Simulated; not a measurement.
# C₅H₇NO: a spread of methods and bases, part 2 of 2

Gaussian basis; the settings change from run to run. Earlier steps stand in the parts before.

### Step 9. B97M-V/6-31G*

Options: density fitting with cc-pVTZ-jkfit.

The input, in.yaml:

```yaml
crystal:
  periodic: [false, false, false]
  atoms:
    - {symbol: C, position_ang: [0.985478, 0.706106, 2.241112]}
    - {symbol: C, position_ang: [0.463276, 0.558180, 0.859039]}
    - {symbol: C, position_ang: [-0.092822, -0.592189, 0.238831]}
    - {symbol: C, position_ang: [-0.401715, -0.173680, -1.011700]}
    - {symbol: C, position_ang: [-1.005044, -0.832652, -2.188821]}
    - {symbol: O, position_ang: [-0.064937, 1.113928, -1.143523]}
    - {symbol: N, position_ang: [0.479269, 1.571088, 0.037364]}
    - {symbol: H, position_ang: [1.807484, 0.009663, 2.422230]}
    - {symbol: H, position_ang: [1.346260, 1.722269, 2.396436]}
    - {symbol: H, position_ang: [0.205072, 0.494208, 2.975718]}
    - {symbol: H, position_ang: [-0.238015, -1.573104, 0.660231]}
    - {symbol: H, position_ang: [-1.929690, -0.330087, -2.482892]}
    - {symbol: H, position_ang: [-1.230523, -1.873680, -1.961310]}
    - {symbol: H, position_ang: [-0.324071, -0.800052, -3.042725]}
basis:
  gaussian: {orbitals: "6-31G*", fitting: {mean_field: cc-pVTZ-jkfit}}
hamiltonian: {xc: {name: B97M-V}}
output: {forces: true}
```

Launch:

```console
dft run in.yaml --threads 2 --pin off --events-out ev --progress --plain --max-ram 20480MiB --backend cpu
```

The log of the run, cut to the lines that bear on the results:

```text
Functional definition: B97M-V
  name "B97M-V"
  cite "Mardirossian & Head-Gordon, J. Chem. Phys. 142, 074111 (2015) doi:10.1063/1.4907719"
  cite "Becke, J. Chem. Phys. 107, 8554 (1997) doi:10.1063/1.475007"
  cite "Vydrov & Van Voorhis, J. Chem. Phys. 133, 244103 (2010) doi:10.1063/1.3521275"
  # Of w^i u^j: cxij and so on, Table III.
[...]
  gx(w, u) = cx00 + cx01*u + cx02*u^2 + (cx10 + cx11*u)*w
  gss(w, u) = css00 + css02*u^2 + css10*w + (css32*w^3 + css42*w^4)*u^2
  gos(w, u) = cos00 + cos01*u + cos03*u^3 + cos10*w + cos32*w^3*u^2
[...]
      + integral(e_c_pw_mod_opposite_spin*gos(b97_w_opposite, b97_u_opposite)) + vv10(b, c)
763 factors; integrals over basis functions are off by at most 1.4e-1 eV
[...]
mean field -8834.38183765 eV, -324.6575443747 hartree, gradient 4.3e-5 eV, S^2 0.000000; 0 other end points of the search recorded, 0 dependent functions left out
[...]
Atom 4 at    -1.005044    -0.832652    -2.188821 Å, force     0.036718     0.069819     0.047734 eV/Å
Atom 5 at    -0.064937     1.113928    -1.143523 Å, force    -0.160285     0.132232    -0.565752 eV/Å
Atom 6 at     0.479269     1.571088     0.037364 Å, force     0.322062     0.700548     0.319698 eV/Å
Atom 7 at     1.807484     0.009663     2.422230 Å, force    -0.001331     0.016632     0.038076 eV/Å
Atom 8 at     1.346260     1.722269     2.396436 Å, force     0.002726    -0.016519     0.023779 eV/Å
Atom 9 at     0.205072     0.494208     2.975718 Å, force     0.031115     0.006279     0.027723 eV/Å
Atom 10 at    -0.238015    -1.573104     0.660231 Å, force     0.000651     0.003972    -0.001627 eV/Å
Atom 11 at    -1.929690    -0.330087    -2.482892 Å, force     0.007392    -0.032436    -0.041688 eV/Å
Atom 12 at    -1.230523    -1.873680    -1.961310 Å, force    -0.005257     0.015916    -0.027626 eV/Å
Atom 13 at    -0.324071    -0.800052    -3.042725 Å, force    -0.044217    -0.017148    -0.023101 eV/Å
Dipole moment:    -0.149970    -0.600113     0.081925 e Å
```

Wall time 6.5 s (2 threads of AMD EPYC 7R13, shared host); peak memory 0.27 GiB.

Largest force 0.835 eV/Å, dipole 3.00 D.

### Step 10. BLYP/ANO-RCC-VTZP

Options: a grid of angular degree 47, D3(BJ) with three-body dispersion, high accuracy.

in.yaml, as its differences from that of step 9:

```diff
@@ -18,4 +18,5 @@
 basis:
-  gaussian: {orbitals: "6-31G*", fitting: {mean_field: cc-pVTZ-jkfit}}
-hamiltonian: {xc: {name: B97M-V}}
+  gaussian: {orbitals: ANO-RCC-VTZP, final_grid: {core_spheres: 20, valence_spheres: 16, degree: 47}}
+hamiltonian: {xc: {name: BLYP}, dispersion: d3bjatm}
+accuracy: high
 output: {forces: true}
```

Launch:

```console
dft run in.yaml --threads 2 --pin off --events-out ev --progress --plain --max-ram 20480MiB --backend cuda --devices 0, --max-vram 18GiB
```

The log of the run, cut to the lines that bear on the results:

```text
Functional definition: BLYP
  name "BLYP"
  cite "Becke, Phys. Rev. A 38, 3098 (1988) doi:10.1103/PhysRevA.38.3098"
  cite "Lee, Yang & Parr, Phys. Rev. B 37, 785 (1988) doi:10.1103/PhysRevB.37.785"
[...]
5998 factors; integrals over basis functions are off by at most 3.0e-9 eV
[...]
mean field -8840.02519879 eV, -324.8649340714 hartree, gradient 2.7e-8 eV, S^2 0.000000; 0 other end points of the search recorded, 0 dependent functions left out
[...]
reference -8840.02527518 eV, -324.8649368785 hartree; 26, 26 occupied and 282, 282 virtual orbitals, 5998 factors
Total energy: -8840.65916055 eV, -324.8882317362 hartree
Relativity: scalar
Atom 0 at     0.985478     0.706106     2.241112 Å, force     0.089213     0.020173     0.241089 eV/Å
Atom 1 at     0.463276     0.558180     0.859039 Å, force     0.082435    -0.450145     0.625426 eV/Å
[...]
Atom 4 at    -1.005044    -0.832652    -2.188821 Å, force    -0.096556    -0.111698    -0.181913 eV/Å
Atom 5 at    -0.064937     1.113928    -1.143523 Å, force    -0.285593     0.640225    -1.364403 eV/Å
Atom 6 at     0.479269     1.571088     0.037364 Å, force     0.597424     1.337957     0.570105 eV/Å
Atom 7 at     1.807484     0.009663     2.422230 Å, force     0.114419    -0.088028     0.051322 eV/Å
Atom 8 at     1.346260     1.722269     2.396436 Å, force     0.054223     0.125107     0.048561 eV/Å
Atom 9 at     0.205072     0.494208     2.975718 Å, force    -0.089211    -0.026936     0.122301 eV/Å
Atom 10 at    -0.238015    -1.573104     0.660231 Å, force    -0.012179    -0.095393     0.046284 eV/Å
Atom 11 at    -1.929690    -0.330087    -2.482892 Å, force    -0.133545     0.045834    -0.070022 eV/Å
Atom 12 at    -1.230523    -1.873680    -1.961310 Å, force    -0.037616    -0.134855     0.006036 eV/Å
Atom 13 at    -0.324071    -0.800052    -3.042725 Å, force     0.069753    -0.013692    -0.140562 eV/Å
Dipole moment:    -0.152475    -0.610043     0.082966 e Å
```

It took 59 s on 1 × H100 (card shared with other runs) with 2 threads of AMD EPYC 7R13, shared host; peak host memory 1.9 GiB.

Largest force 1.572 eV/Å, dipole 3.05 D.

### Step 11. All runs side by side

```tsv
level	charge	multiplicity	geometry	functions	energy (eV)	time
BCCD(T)/STO-3G	0	1	relaxed	42	-8684.203	0.81 s
PBE/pcseg-2	0	1	shaken	308	-8822.169	3.1 s
SVWN5/def2-TZVPD	0	3	relaxed, point charge	325	-8762.392	12 s
wB97M-V/6-31G	0	1	relaxed	77	-8828.534	7.5 s
SPW92/ANO-RCC-VTZP	0	1	relaxed	308	-8763.022	51 s
B97/6-31G	1	2	relaxed	77	-8819.755	98 s
CAM-B3LYP/def2-TZVPP	0	1	relaxed	315	-8834.133	3.6 s
B97M-V/6-31G*	0	1	relaxed	119	-8834.382	6.5 s
BLYP/ANO-RCC-VTZP	0	1	relaxed	308	-8840.659	59 s
```

### Step 12. Summary of results

What follows sums up all 2 parts.

```
                                         quantity                   value
                                             runs                       9
                                         quickest  BCCD(T)/STO-3G, 0.81 s
                                          slowest         B97/6-31G, 98 s
spread of total energies, same state and geometry                156.5 eV
                  dipole, same state and geometry          3.00 to 3.53 D
```

In words: Run time spans a factor of 121, from BCCD(T)/STO-3G to B97/6-31G. The jobs differ in tasks and options as well as level. The totals spread over 156 eV; they can't be compared across methods or bases. At the PBE0-D4/def2-TZVP geometry and in the same state, runs without warnings or point charges leave forces up to 2.28 eV/Å (wB97M-V/6-31G), against 24.1 eV/Å where the atoms were moved. At that geometry and state the dipole changes by 18 % between the lowest and highest value.
